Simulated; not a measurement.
# CsCo2S2: a scan of the volume, part 2 of 3

This session on CsCo2S2 sets out to follow energy and moments against volume.

DFT PBE, scalar-relativistic, plane waves, PAW.

## Step 5: V/V0 = 0.92, start: ferromagnetic

File input.yaml:

```yaml
crystal:
  lattice:
    - [-1.8312626191, 1.8312626191, 7.1660173338]
    - [1.8312626191, -1.8312626191, 7.1660173338]
    - [1.8312626191, 1.8312626191, -7.1660173338]
  atoms:
    - { symbol: Cs, position: [0.0, 0.0, 0.0] }
    - { symbol: Co, position: [0.75, 0.25, 0.5], spin: 3.0 }
    - { symbol: Co, position: [0.25, 0.75, 0.5], spin: 3.0 }
    - { symbol: S, position: [0.34345614, 0.34345614, 0.0] }
    - { symbol: S, position: [0.65654386, 0.65654386, 0.0] }
basis:
  ecutwfc: 420
kpoints:
  mp_grid: { grid: [14, 14, 14] }
hamiltonian:
  xc: pbe
scf:
  occupations: { method: gaussian, width: 0.1 }
  lower_state_search: "off"
output:
  forces: true
  stress: true
  eigenvalues: true
  populations: true
magnetization:
  spin_polarized: true
```

Launch:

```console
dft run input.yaml --threads 1 --pin off --max-ram 2560MiB --backend cpu --events-out ev --progress --plain --runs-dir out
```

Standard output:

```text
Warning: RAYON_NUM_THREADS=1 ignored (pool sized by the plan → 1); use --threads N
basis.fft_grid_basis auto: the FFT boxes are laid along the combinations [[1, 0, 1], [0, 1, 1], [0, 0, 1]] of the cell's own vectors, 3.663, 3.663 and 7.620 Å long. The dense box has 25×25×54 points. Along the cell's own vectors, as sized, it would have 54×54×54, 4.67 times as many. Of the 16 symmetry operations that the crystal satisfies within crystal.symmetry.tolerance (time reversal apart; of a slab, those that keep its plane) the dense box along the cell's own vectors carries 16, and the one as laid loses 12 of those. basis.fft_grid_basis: typed keeps the cell's own vectors: state it where this run's energies or levels are differenced outside the engine with another run's, or held beside a run that keeps those vectors.
Engine: dft, aarch64-unknown-linux-gnu
Pseudopotentials: kind: paw
Pseudopotential: Cs, paw, valence charge 9, recommended cutoff 420 eV (normal), Cs.paw
Pseudopotential: Co, paw, valence charge 17, recommended cutoff 420 eV (normal), Co.paw
Pseudopotential: S, paw, valence charge 6, recommended cutoff 420 eV (normal), S.paw
Functional definition: PBE
  parameter kappa = 0.804
  parameter beta = 0.06672455060314922
  exchange = pbe_x(kappa = kappa, mu = beta*pi^2/3)
  correlation = pbe_c(beta = beta)
Crystal: 5 atoms, lattice volume = 96.126 Å³
Basis set: ecut = 420 eV, 1891 PW (Γ), FFT grids on a1+a3, a2+a3, a3, exchange–correlation on 50×50×108 points (8 copies of the dense FFT grid, shifted against one another)
Bands: 37, of which v1, the nominal top of the filled ones, is band 28 counted from 1 (27 counted from 0)
Symmetry: 16 space group operations
Space group: I4/mmm (ITA 139), of the structure as read, at distance tolerance 4.6e-5 Å
Magnetic group: BNS 139.531 (UNI 1191), of the structure as read, at distance tolerance 4.6e-5 Å
k-points: 244 of 2744
Non-local potential: Cs, projectors of the file, l = 0: 3, l = 1: 2, l = 2: 2, l = 3: 2
Non-local potential: Co, projectors of the file, l = 0: 3, l = 1: 2, l = 2: 3, l = 3: 1
Non-local potential: S, projectors of the file, l = 0: 2, l = 1: 2, l = 2: 2
PAW form: soft (Blöchl's): semilocal exchange-correlation on the pseudo side does not see the compensation charge
PAW one-centre angular grid: Cs, 194 points (default); XC on 64 Gauss nodes
PAW one-centre angular grid: Co, 590 points (default); XC on 64 Gauss nodes
PAW one-centre angular grid: S, 110 points (default); XC on 64 Gauss nodes
Initial density: superposition of atomic densities (chi_scale 0.1, normalization cell, long waves kept (reshape's long-wave potential 0.09 eV rms))
Starting moments: Σ|m| = 6 μB on 2 of 5 sites
Initial wavefunctions: pseudopotential atomic-orbital guess
Functional: x = pbe(κ = 0.804, μ = 0.2195149727645171), c = pbe(β = 0.06672455060314922)
SCF iter   1: F=—  HF=-17730.134075 eV  |F-HF|=—  |Δ(HF+E_count)|=         —  Δρ=7.18e-2 (↑4.39e-2 ↓7.18e-2)  dr2=2.37e0  dr2_m=2.73e0  M=4.156 μB ∫|m|=4.239 μB  β_m=0.30  ethr=3.10e-3  ⟨swp⟩=7.3  Hψ=78453  notcnv=0
preconditioner: auto → Kerker (q_TF=auto, 2.486 Å⁻¹)  [metal: Δε(μ)=0.012 eV  Ē_g=9.050 eV  σ=0.100 eV  W_gap=0.07  n_scr=24 (ndim 8)  ℏωp=23.0 eV  f_vac=0.000  D(μ)=4.14/eV (n_scr^D=42)]
spin=Collinear: Kerker preconditioning applied to the charge; magnetization (m = ρ↑ − ρ↓) channel mixes plain (no charge-response kernel on spin).
SCF iter   2: F=—  HF=-17729.912696 eV  |F-HF|=—  |Δ(HF+E_count)|=   2.21e-1  Δρ=5.28e-2 (↑5.28e-2 ↓3.72e-2)  dr2=1.96e0  dr2_m=1.65e0  M=4.592 μB ∫|m|=4.710 μB  β_m=0.30  ethr=3.10e-3  ⟨swp⟩=2.4  Hψ=29190  notcnv=0  defer=1420
Mixer restart at iter 2: flushing history
spin-set hold released at iteration 2 (the charge has settled, or the pull on large starting moments outlasts its swing): the magnetisation degrees of freedom join the quasi-Newton model from the next iteration; the mixer history was flushed
SCF iter   3: F=—  HF=-17729.944284 eV  |F-HF|=—  |Δ(HF+E_count)|=   3.16e-2  Δρ=4.34e-2 (↑3.87e-2 ↓4.34e-2)  dr2=1.03e0  dr2_m=1.41e0  M=4.319 μB ∫|m|=4.437 μB  β_m=0.65  ethr=3.10e-3  ⟨swp⟩=2.0  Hψ=19143  notcnv=0  defer=1420
SCF iter   4: F=—  HF=-17730.265869 eV  |F-HF|=—  |Δ(HF+E_count)|=   3.22e-1  Δρ=3.22e-2 (↑3.22e-2 ↓2.44e-2)  dr2=2.69e0  dr2_m=1.81e-2  M=4.264 μB ∫|m|=4.400 μB  β_m=0.58  ethr=1.88e-3  ⟨swp⟩=3.4  Hψ=35613  notcnv=0  defer=1403
SCF iter   5: F=—  HF=-17729.967024 eV  |F-HF|=—  |Δ(HF+E_count)|=   2.99e-1  Δρ=1.32e-2 (↑7.03e-3 ↓1.32e-2)  dr2=7.24e-2  dr2_m=8.23e-2  M=3.386 μB ∫|m|=3.523 μB  β_m=0.79  ethr=1.88e-3  ⟨swp⟩=2.9  Hψ=29987  notcnv=0  defer=1389
SCF iter   6: F=—  HF=-17729.994834 eV  |F-HF|=—  |Δ(HF+E_count)|=   2.78e-2  Δρ=8.39e-3 (↑3.71e-3 ↓8.39e-3)  dr2=2.74e-2  dr2_m=2.93e-2  M=2.878 μB ∫|m|=2.989 μB  β_m=0.89  ethr=1.32e-4  ⟨swp⟩=2.3  Hψ=30865  notcnv=0  defer=1314
SCF iter   7: F=—  HF=-17730.015406 eV  |F-HF|=—  |Δ(HF+E_count)|=   2.06e-2  Δρ=4.29e-3 (↑2.97e-3 ↓4.29e-3)  dr2=1.11e-2  dr2_m=1.10e-2  M=2.505 μB ∫|m|=2.590 μB  β_m=0.95  ethr=4.98e-5  ⟨swp⟩=2.0  Hψ=26514  notcnv=0  defer=1311
SCF iter   8: F=—  HF=-17730.022822 eV  |F-HF|=—  |Δ(HF+E_count)|=   7.42e-3  Δρ=5.60e-3 (↑9.23e-4 ↓5.60e-3)  dr2=3.51e-2  dr2_m=6.35e-3  M=2.243 μB ∫|m|=2.318 μB  β_m=0.95  ethr=2.02e-5  ⟨swp⟩=2.0  Hψ=25470  notcnv=0  defer=1308
SCF iter   9: F=—  HF=-17730.021577 eV  |F-HF|=—  |Δ(HF+E_count)|=   1.24e-3  Δρ=3.71e-3 (↑7.25e-4 ↓3.71e-3)  dr2=1.60e-2  dr2_m=2.36e-3  M=2.136 μB ∫|m|=2.207 μB  β_m=0.89  ethr=2.02e-5  ⟨swp⟩=2.2  Hψ=22192  notcnv=0  defer=1308
SCF iter  10: F=—  HF=-17730.020064 eV  |F-HF|=—  |Δ(HF+E_count)|=   1.51e-3  Δρ=1.16e-3 (↑1.16e-3 ↓8.13e-4)  dr2=2.75e-4  dr2_m=7.97e-4  M=2.106 μB ∫|m|=2.177 μB  β_m=0.85  ethr=2.02e-5  ⟨swp⟩=2.0  Hψ=20842  notcnv=0  defer=1308
SCF iter  11: F=—  HF=-17730.020480 eV  |F-HF|=—  |Δ(HF+E_count)|=   4.16e-4  Δρ=6.99e-4 (↑2.13e-4 ↓6.99e-4)  dr2=5.11e-4  dr2_m=1.24e-4  M=1.968 μB ∫|m|=2.033 μB  β_m=0.97  ethr=5.00e-7  ⟨swp⟩=2.3  Hψ=30747  notcnv=0  defer=1304
SCF iter  12: F=—  HF=-17730.020543 eV  |F-HF|=—  |Δ(HF+E_count)|=   6.31e-5  Δρ=2.15e-4 (↑9.41e-5 ↓2.15e-4)  dr2=7.03e-5  dr2_m=1.65e-5  M=2.016 μB ∫|m|=2.083 μB  β_m=0.99  ethr=5.00e-7  ⟨swp⟩=2.0  Hψ=26284  notcnv=0  defer=1297
SCF iter  13: F=—  HF=-17730.020568 eV  |F-HF|=—  |Δ(HF+E_count)|=   2.45e-5  Δρ=2.54e-4 (↑1.12e-4 ↓2.54e-4)  dr2=1.17e-4  dr2_m=5.18e-6  M=2.012 μB ∫|m|=2.078 μB  β_m=0.99  ethr=1.28e-7  ⟨swp⟩=2.3  Hψ=27153  notcnv=0  defer=1327
SCF iter  14: F=—  HF=-17730.020558 eV  |F-HF|=—  |Δ(HF+E_count)|=   9.57e-6  Δρ=1.00e-4 (↑1.59e-5 ↓1.00e-4)  dr2=1.23e-5  dr2_m=1.96e-6  M=2.010 μB ∫|m|=2.077 μB  β_m=0.85  ethr=1.28e-7  ⟨swp⟩=1.8  Hψ=18684  notcnv=0  defer=1327
SCF iter  15: F=—  HF=-17730.020558 eV  |F-HF|=—  |Δ(HF+E_count)|=   3.01e-7  Δρ=1.85e-5 (↑3.41e-6 ↓1.85e-5)  dr2=4.10e-7  dr2_m=6.66e-8  M=2.007 μB ∫|m|=2.074 μB  β_m=0.93  ethr=2.23e-8  ⟨swp⟩=1.5  Hψ=18902  notcnv=0  defer=1327
SCF iter  16: F=-17730.020558 eV  HF=-17730.020558 eV  |F-HF|=1.69e-9  |Δ(HF+E_count)|=   3.00e-8  Δρ=1.28e-6 (↑1.06e-6 ↓1.28e-6)  dr2=6.03e-9  dr2_m=1.02e-10  M=2.006 μB ∫|m|=2.073 μB  ethr=1.82e-10  ⟨swp⟩=9.5  Hψ=83869  notcnv=0
SCF 1 converged in 16 iterations: F = -17730.020558 eV  dr2 = 6.03e-9
SCF converged after 16 iterations
Magnetization: 2.0064 μB (28.5032 up, 26.4968 down)
Absolute magnetization: 2.0727 μB (∫|ρ↑−ρ↓|, with the PAW one-centre terms)
Spin contamination: 0.0183 ħ² per cell (⟨S²⟩ above its minimum at these occupations)
Per-site moments (μB) at R_I (Å): [(0.015254218646110127, 1.4134221308291772), (0.8727409310546335, 0.9358896607628983), (0.8727409310546331, 0.9358896607628983), (0.05599708937670143, 0.9358896607628985), (0.05599708937670163, 0.9358896607628983)]
Free energy (F): -17730.020558 eV
Harris-Foulkes:  -17730.020558 eV  (|F-HF|=1.69e-9)
Internal energy: -17729.995135 eV  (E = F + TS)
E sigma→0 (E₀):  -17730.007846 eV
Entropy (-TS):   -0.025423 eV (-5.085 meV/atom)
Fermi energy:    10.934203 eV
--- Per-component energies (eV) ---
  E_band       = -714.778849
  E_kinetic    = 1266.438070
  E_local      = -11447.086848  (includes V_loc(G=0)·N_el)
  E_nonlocal   = 1006.235424
  E_hartree    = 5095.081194
  E_xc         = -687.217406
  E_vxc        = -712.933417  (∫ρ·V_xc dr)
  E_paw        = -9303.409003  (= ΣΔE_a)
  E_vpaw       = -1017.589911  (= ΣTr[D̂ρ^β])
  E_aug_tail   = 0.000124  (compensation charges beyond the density's cutoff)
  E_ewald      = -3660.036689
  E_smearing   = -0.025423  (= −TS)
  E_closure    = 0.000000  (closes the sum)
  Σ components = -17730.020558   (vs F -17730.020558, Δ=0.00e0)
--- Forces (eV/Å), atoms counted from 1 ---
  atom   1  Cs     0.00000000     0.00000000     0.00000000
  atom   2  Co     0.00000000     0.00000000     0.00000000
  atom   3  Co     0.00000000     0.00000000     0.00000000
  atom   4  S      0.00000000    -0.00000000    -1.37975506
  atom   5  S      0.00000000    -0.00000000     1.37975506
  max |Σ_I F_I| component: 1.73e-18 eV/Å
--- Stress (GPa, compression-positive) ---
        1.487240      -0.000000       0.000000
        0.000000       1.487240       0.000000
       -0.000000       0.000000      -4.095384
  P = ⅓ Tr σ = -0.3736 GPa (-3.736 kbar)
--- Band table (eV; the first three rows and the last of 488) ---
  k-point 0 ↑: bands = ["-84.4810", "-84.4585", "-47.8716", "-47.8716", "-47.7665", "-47.7665", "-47.7084", "-47.6846", "-11.7924", "-3.8935", "-3.1779", "1.5287", "2.2528", "2.2528", "4.6305", "5.8992", "6.0794", "6.0794", "6.7894", "6.7894", "7.4439", "9.0884", "9.2657", "9.9970", "10.0649", "10.0649", "10.5346", "10.6025", "11.7769", "11.7769", "12.8509", "13.1060", "13.7406", "15.3352", "15.8034", "16.7271", "16.7271"]
  k-point 1 ↑: bands = ["-84.4804", "-84.4590", "-47.8722", "-47.8659", "-47.7724", "-47.7660", "-47.7078", "-47.6852", "-11.7683", "-3.8479", "-3.1496", "1.5219", "2.1106", "2.1493", "4.7809", "5.9157", "5.9500", "6.1008", "6.6224", "6.7924", "7.5003", "9.1126", "9.2550", "9.7481", "9.9323", "9.9682", "10.5686", "10.8101", "11.5821", "11.5906", "13.2212", "13.5189", "13.9100", "15.4307", "16.0401", "16.5031", "17.0937"]
  k-point 2 ↑: bands = ["-84.4789", "-84.4606", "-47.8741", "-47.8500", "-47.7889", "-47.7646", "-47.7061", "-47.6868", "-11.7006", "-3.7168", "-3.0723", "1.5133", "1.7976", "1.8762", "5.0575", "5.6965", "5.9649", "6.1594", "6.1938", "6.7893", "7.6457", "9.1164", "9.2177", "9.2851", "9.7337", "9.7679", "10.6307", "10.9505", "11.2424", "11.3483", "14.0982", "14.2795", "14.4112", "15.8971", "15.9911", "16.6957", "17.1171"]
  k-point 243 ↓: bands = ["-83.4360", "-83.4127", "-46.8221", "-46.7972", "-46.7878", "-46.7878", "-46.6783", "-46.6783", "-11.7813", "-3.9588", "-2.8963", "1.4544", "2.2703", "2.2703", "5.4000", "5.5671", "6.3165", "6.3165", "7.0608", "7.0608", "8.3664", "9.9213", "10.0014", "10.0551", "10.8524", "10.8983", "10.8983", "11.7528", "12.1939", "12.1939", "13.1420", "14.1164", "14.7152", "15.1299", "15.9402", "17.1751", "17.7303"]
--- Löwdin populations: 5 sites ---
  site symbol       q [e]    m [muB]
     0     Cs      8.1992     0.0087
     1     Co     16.5263     0.8592
     2     Co     16.5263     0.8592
     3      S      6.4871     0.1432
     4      S      6.4871     0.1432
  spilling = 0.014072 (of n_electrons = 55.000000)
```

It took 2.7 min on 1 thread of Arm Neoverse V1, shared host; peak memory 1.2 GiB.

Result: -3546.0016 eV/atom at zero smearing, pressure -0.37 GPa, largest force 1.380 eV/Å and no gap on the mesh. Site moments in spheres: Co +0.87 (×2), S +0.06 (×2) μB; cell moment 2.01 μB.

[end of part 2 of 3]
